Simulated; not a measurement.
# Al2O3: a line through a two-coordinate scan

How does the energy of Al₂O₃ (R3m, No. 160; 5 atoms in the cell) vary with shift of Al1 along [1 2 0], at shift of Al1 along [0 0 1] = 0.142 Å?

Program: an electronic-structure code. Level of theory: DFT LDA, scalar-relativistic, plane waves, PAW. These are calculated values, not measurements.

42 further runs of the same task are left out: 42 set aside as unsound or not needed. Runs told in other sessions of the task aren't counted.

## 1. The system as given

Symmetry: R3m, No. 160, trigonal system. Conventional cell: a = 2.988 Å, b = 2.988 Å, c = 17.150 Å, α = 90.00°, β = 90.00°, γ = 120.00°. Around Al (site symmetry 3m) lie 6 O at 1.95 to 1.97 Å. Around Al (site symmetry 3m) lie 5 O at 1.73 to 1.94 Å. Around O (site symmetry 3m) lie 3 Al at 1.73 Å. O (site symmetry 3m) has 4 Al at 1.91 to 1.97 Å in its first shell of neighbours. O (site symmetry 3m) has 4 Al at 1.94 to 1.95 Å in its first shell of neighbours.

As a file:

```cif
data_structure
_symmetry_space_group_name_H-M 'R3m:H'
_symmetry_Int_Tables_number 160
_cell_length_a 2.9883
_cell_length_b 2.9883
_cell_length_c 17.1501
_cell_angle_alpha 90.000
_cell_angle_beta 90.000
_cell_angle_gamma 120.000
_cell_volume 132.63
loop_
_atom_site_label
_atom_site_type_symbol
_atom_site_symmetry_multiplicity
_atom_site_Wyckoff_symbol
_atom_site_fract_x
_atom_site_fract_y
_atom_site_fract_z
_atom_site_occupancy
Al1 Al 3 a 0.00000 0.00000 0.19298 1
Al2 Al 3 a 0.66667 0.33333 0.02668 1
O1 O 3 a 0.00000 0.00000 0.02814 1
O2 O 3 a 0.33333 0.66667 0.24877 1
O3 O 3 a 0.66667 0.33333 0.13976 1
```

It goes back to an entry of the Materials Project, which need not be the stable form.

It is the result of an earlier relaxation at this level (volume 8.84 Å³/atom; gap on the mesh: 4.36 eV).

## 2. What is varied

Atoms count from 1 in the order of the input.

One atom moved over a plane, all else fixed.

- shift of Al1 along [1 2 0]: 9 values from −0.570 to 0.570 Å
- shift of Al1 along [0 0 1]: 9 values from −0.570 to 0.570 Å

Nothing else is relaxed (all other atoms fixed). Energies count from the relaxed crystal. Points are written as (first, second).

## 3. Grid point (−0.570 Å, 0.142 Å)

Input file input.yaml:

```yaml
crystal:
  lattice:
    - [1.4941507754, 0.8626483524, 5.7166928801]
    - [-1.4941507754, 0.8626483524, 5.7166928801]
    - [0.0, -1.7252967048, 5.7166928801]
  atoms:
    - { symbol: Al, position: [0.5784577655, 0.9088357222, 0.9088357222] }
    - { symbol: Al, position: [0.3066502201, 0.3066502201, 0.3066502201] }
    - { symbol: O, position: [0.9718648741, 0.9718648741, 0.9718648741] }
    - { symbol: O, position: [0.4178966026, 0.4178966026, 0.4178966026] }
    - { symbol: O, position: [0.1935685468, 0.1935685468, 0.1935685468] }
basis:
  ecutwfc: 420
kpoints:
  mp_grid: { grid: [9, 9, 9] }
hamiltonian:
  xc: lda
  pseudopotentials: { kind: paw, paw: { folder: soft_1 } }
scf:
  occupations: { method: gaussian, width: 0.05 }
output:
  forces: true
  stress: true
  eigenvalues: true
```

Command:

```console
$ dft run input.yaml --threads 2 --pin off --max-ram 4096MiB --backend cpu --events-out ev --progress --plain --runs-dir out
```

Log, shortened:

```text
Warning: <dir> the record states the generating functional pbe (its physics header spells it `PBE`), which answers neither for hamiltonian.xc's functional nor for the lda family's — results may be inconsistent (PPs are generated against a specific XC)
[...]
Warning: RAYON_NUM_THREADS=2 ignored (pool sized by the plan → 2); use --threads N
[...]
Pseudopotentials: kind: paw
Pseudopotential: Al, paw, valence charge 3, recommended cutoff 420 eV (normal), <dir>
Pseudopotential: O, paw, valence charge 6, recommended cutoff 420 eV (normal), <dir>
Functional definition: SPW92
[...]
Crystal: 5 atoms, lattice volume = 44.210 Å³
Basis set: ecut = 420 eV, 817 PW (Γ), FFT grids on a1−a3, a2−a3, a3
Bands: 17, of which v1, the nominal top of the filled ones, is band 12 counted from 1 (11 counted from 0)
Symmetry: 2 space group operations
Space group: Cm (ITA 8), of the structure as read, at distance tolerance 3.5e-5 Å
k-points: 205 of 729 (time reversal used)
[...]
SCF iter   1: F=—  HF=-2700.732911 eV  |F-HF|=—  |Δ(HF+E_count)|=         —  Δρ=1.46e-1  dr2=8.93e0  ethr=3.10e-3  ⟨swp⟩=6.0  Hψ=19516  notcnv=0
[...]
SCF iter   7: F=-2697.756053 eV  HF=-2697.756053 eV  |F-HF|=6.69e-9  |Δ(HF+E_count)|=   2.21e-7  Δρ=8.53e-6  dr2=1.31e-8  ethr=4.17e-10  ⟨swp⟩=5.0  Hψ=16196  notcnv=0
[...]
SCF converged after 7 iterations
Free energy (F): -2697.756053 eV
[...]
E sigma→0 (E₀):  -2697.756053 eV
Fermi energy:    9.571885 eV
[...]
--- Forces (eV/Å), atoms counted from 1 ---
  atom   1  Al     5.07229828     2.92849278    -0.22674632
  atom   2  Al    -0.07682234    -0.04435340    -1.65708245
  atom   3  O      0.08978250     0.05183595     0.68275157
  atom   4  O     -0.76456655    -0.44142270    -2.68050570
  atom   5  O     -4.32070853    -2.49456223     3.88160640
[...]
--- Stress (GPa, compression-positive) ---
       25.196988       3.550986     -15.799549
        3.550986      21.096662      -9.121874
      -15.799546      -9.121872      22.216420
  P = ⅓ Tr σ = 22.8367 GPa (228.367 kbar)
--- Band table (eV; the first three rows and the last of 205) ---
  k-point 0: bands = ["-12.2594", "-10.6239", "-9.0152", "2.1741", "2.9569", "3.5840", "3.6674", "4.1564", "5.7625", "6.7164", "7.3646", "7.4731", "11.6707", "14.7998", "15.4922", "20.0446"]
[...]
```

Run time: 13 s. Hardware: 2 threads of Arm Neoverse N1, shared host; peak memory 0.41 GiB.

Energy on the map's scale: 1.61 eV.

## 4. Grid point (−0.427 Å, 0.142 Å)

input.yaml, as its differences from that of step 3:

```diff
@@ -6,3 +6,3 @@
   atoms:
-    - { symbol: Al, position: [0.5784577655, 0.9088357222, 0.9088357222] }
+    - { symbol: Al, position: [0.6335207583, 0.8813042258, 0.8813042258] }
     - { symbol: Al, position: [0.3066502201, 0.3066502201, 0.3066502201] }
```

Command:

```console
$ dft run input.yaml --threads 2 --pin off --max-ram 4096MiB --backend cpu --events-out ev --progress --plain --runs-dir out
```

Log, shortened:

```text
Warning: <dir> the record states the generating functional pbe (its physics header spells it `PBE`), which answers neither for hamiltonian.xc's functional nor for the lda family's — results may be inconsistent (PPs are generated against a specific XC)
[...]
Warning: RAYON_NUM_THREADS=2 ignored (pool sized by the plan → 2); use --threads N
[...]
[... 4 set-up lines as earlier in the session ...]
[...]
Crystal: 5 atoms, lattice volume = 44.210 Å³
Basis set: ecut = 420 eV, 817 PW (Γ), FFT grids on a1−a3, a2−a3, a3
Bands: 17, of which v1, the nominal top of the filled ones, is band 12 counted from 1 (11 counted from 0)
[... 2 set-up lines as earlier in the session ...]
k-points: 205 of 729 (time reversal used)
[...]
SCF iter   1: F=—  HF=-2701.069488 eV  |F-HF|=—  |Δ(HF+E_count)|=         —  Δρ=1.38e-1  dr2=8.08e0  ethr=3.10e-3  ⟨swp⟩=6.1  Hψ=19599  notcnv=0
[...]
SCF iter   7: F=-2698.421483 eV  HF=-2698.421483 eV  |F-HF|=1.70e-8  |Δ(HF+E_count)|=   1.11e-7  Δρ=1.08e-5  dr2=2.59e-8  ethr=4.17e-10  ⟨swp⟩=5.1  Hψ=16180  notcnv=0
[...]
SCF converged after 7 iterations
Free energy (F): -2698.421483 eV
[...]
E sigma→0 (E₀):  -2698.421483 eV
Fermi energy:    9.669318 eV
[...]
--- Forces (eV/Å), atoms counted from 1 ---
  atom   1  Al     3.15301851     1.82039609     2.08795636
  atom   2  Al    -0.05662291    -0.03269125    -1.60383610
  atom   3  O      0.06887679     0.03976604     0.65093674
  atom   4  O     -0.91804099    -0.53003121    -2.26741155
  atom   5  O     -2.24728316    -1.29746954     1.13238132
[...]
--- Stress (GPa, compression-positive) ---
       14.535933       0.429562      -6.940783
        0.429562      14.039918      -4.007263
       -6.940781      -4.007262      11.066976
  P = ⅓ Tr σ = 13.2143 GPa (132.143 kbar)
--- Band table (eV; the first three rows and the last of 205) ---
  k-point 0: bands = ["-12.2060", "-10.5631", "-8.8707", "2.2435", "3.0823", "3.6587", "3.7077", "4.3398", "5.6525", "6.7985", "7.4454", "7.5940", "11.7446", "14.9654", "15.5329", "20.0611"]
[...]
```

Wall time 13 s (2 threads of Arm Neoverse N1, shared host); peak memory 0.41 GiB.

Energy on the map's scale: 0.94 eV.

## 5. Point (−0.142 Å, 0.142 Å)

input.yaml, as its differences from that of step 4:

```diff
@@ -6,3 +6,3 @@
   atoms:
-    - { symbol: Al, position: [0.6335207583, 0.8813042258, 0.8813042258] }
+    - { symbol: Al, position: [0.7436467438, 0.826241233, 0.826241233] }
     - { symbol: Al, position: [0.3066502201, 0.3066502201, 0.3066502201] }
```

Command:

```console
$ dft run input.yaml --threads 2 --pin off --max-ram 4096MiB --backend cpu --events-out ev --progress --plain --runs-dir out
```

Log, shortened:

```text
[...]
SCF converged after 7 iterations
Free energy (F): -2699.060136 eV
[...]
E sigma→0 (E₀):  -2699.060136 eV
Fermi energy:    9.793042 eV
[...]
--- Forces (eV/Å), atoms counted from 1 ---
  atom   1  Al     0.94092732     0.54324464     3.18747346
  atom   2  Al    -0.01968328    -0.01136415    -1.56347359
  atom   3  O      0.01894873     0.01094005     0.62765337
  atom   4  O     -0.60435112    -0.34892228    -1.34827808
  atom   5  O     -0.33586027    -0.19390901    -0.90331944
[...]
--- Stress (GPa, compression-positive) ---
        1.947026      -1.193146       0.208517
       -1.193146       3.324752       0.120387
        0.208518       0.120388       1.117922
  P = ⅓ Tr σ = 2.1299 GPa (21.299 kbar)
--- Band table (eV; the first three rows and the last of 205) ---
  k-point 0: bands = ["-12.1348", "-10.4726", "-8.6794", "2.3418", "3.2775", "3.7416", "3.7518", "4.8288", "5.2928", "7.0625", "7.3655", "7.7306", "11.8555", "15.1823", "15.7374", "20.0911"]
[...]
```

It took 13 s on 2 threads of Arm Neoverse N1, shared host; peak memory 0.41 GiB.

On the map this point reads 0.30 eV.

## 6. Point (0.142 Å, 0.142 Å)

input.yaml, as its differences from that of step 5:

```diff
@@ -6,3 +6,3 @@
   atoms:
-    - { symbol: Al, position: [0.7436467438, 0.826241233, 0.826241233] }
+    - { symbol: Al, position: [0.8537727294, 0.7711782402, 0.7711782402] }
     - { symbol: Al, position: [0.3066502201, 0.3066502201, 0.3066502201] }
```

Command:

```console
$ dft run input.yaml --threads 2 --pin off --max-ram 4096MiB --backend cpu --events-out ev --progress --plain --runs-dir out
```

Log, shortened:

```text
Warning: <dir> the record states the generating functional pbe (its physics header spells it `PBE`), which answers neither for hamiltonian.xc's functional nor for the lda family's — results may be inconsistent (PPs are generated against a specific XC)
[...]
Warning: RAYON_NUM_THREADS=2 ignored (pool sized by the plan → 2); use --threads N
[...]
[... 4 set-up lines as earlier in the session ...]
[...]
Crystal: 5 atoms, lattice volume = 44.210 Å³
Basis set: ecut = 420 eV, 817 PW (Γ), FFT grids on a1−a3, a2−a3, a3
Bands: 17, of which v1, the nominal top of the filled ones, is band 12 counted from 1 (11 counted from 0)
[... 2 set-up lines as earlier in the session ...]
k-points: 205 of 729 (time reversal used)
[...]
SCF iter   1: F=—  HF=-2701.330646 eV  |F-HF|=—  |Δ(HF+E_count)|=         —  Δρ=1.29e-1  dr2=7.12e0  ethr=3.10e-3  ⟨swp⟩=6.1  Hψ=19583  notcnv=0
[...]
SCF iter   7: F=-2699.042461 eV  HF=-2699.042461 eV  |F-HF|=3.18e-8  |Δ(HF+E_count)|=   3.63e-7  Δρ=1.33e-5  dr2=4.09e-8  ethr=4.17e-10  ⟨swp⟩=5.9  Hψ=16401  notcnv=0
[...]
SCF converged after 7 iterations
Free energy (F): -2699.042461 eV
[...]
E sigma→0 (E₀):  -2699.042461 eV
Fermi energy:    9.793962 eV
[...]
--- Forces (eV/Å), atoms counted from 1 ---
  atom   1  Al    -1.26725278    -0.73164873     3.33515579
  atom   2  Al     0.02115574     0.01221427    -1.55975921
  atom   3  O     -0.00912224    -0.00526672     0.62535801
  atom   4  O      1.11265023     0.64238891    -1.44414561
  atom   5  O      0.14258696     0.08232262    -0.95655489
[...]
--- Stress (GPa, compression-positive) ---
        4.371197       2.718401      -2.547548
        2.718401       1.232258      -1.470827
       -2.547548      -1.470828       1.213383
  P = ⅓ Tr σ = 2.2723 GPa (22.723 kbar)
--- Band table (eV; the first three rows and the last of 205) ---
  k-point 0: bands = ["-12.1354", "-10.4746", "-8.6781", "2.3394", "3.2748", "3.7448", "3.7508", "4.8674", "5.2572", "7.0474", "7.3748", "7.7334", "11.8545", "15.1779", "15.7427", "20.1058"]
[...]
```

Run time: 13 s. Hardware: 2 threads of Arm Neoverse N1, shared host; peak memory 0.41 GiB.

Energy on the map's scale: 0.32 eV.

[end of part 1 of 2]
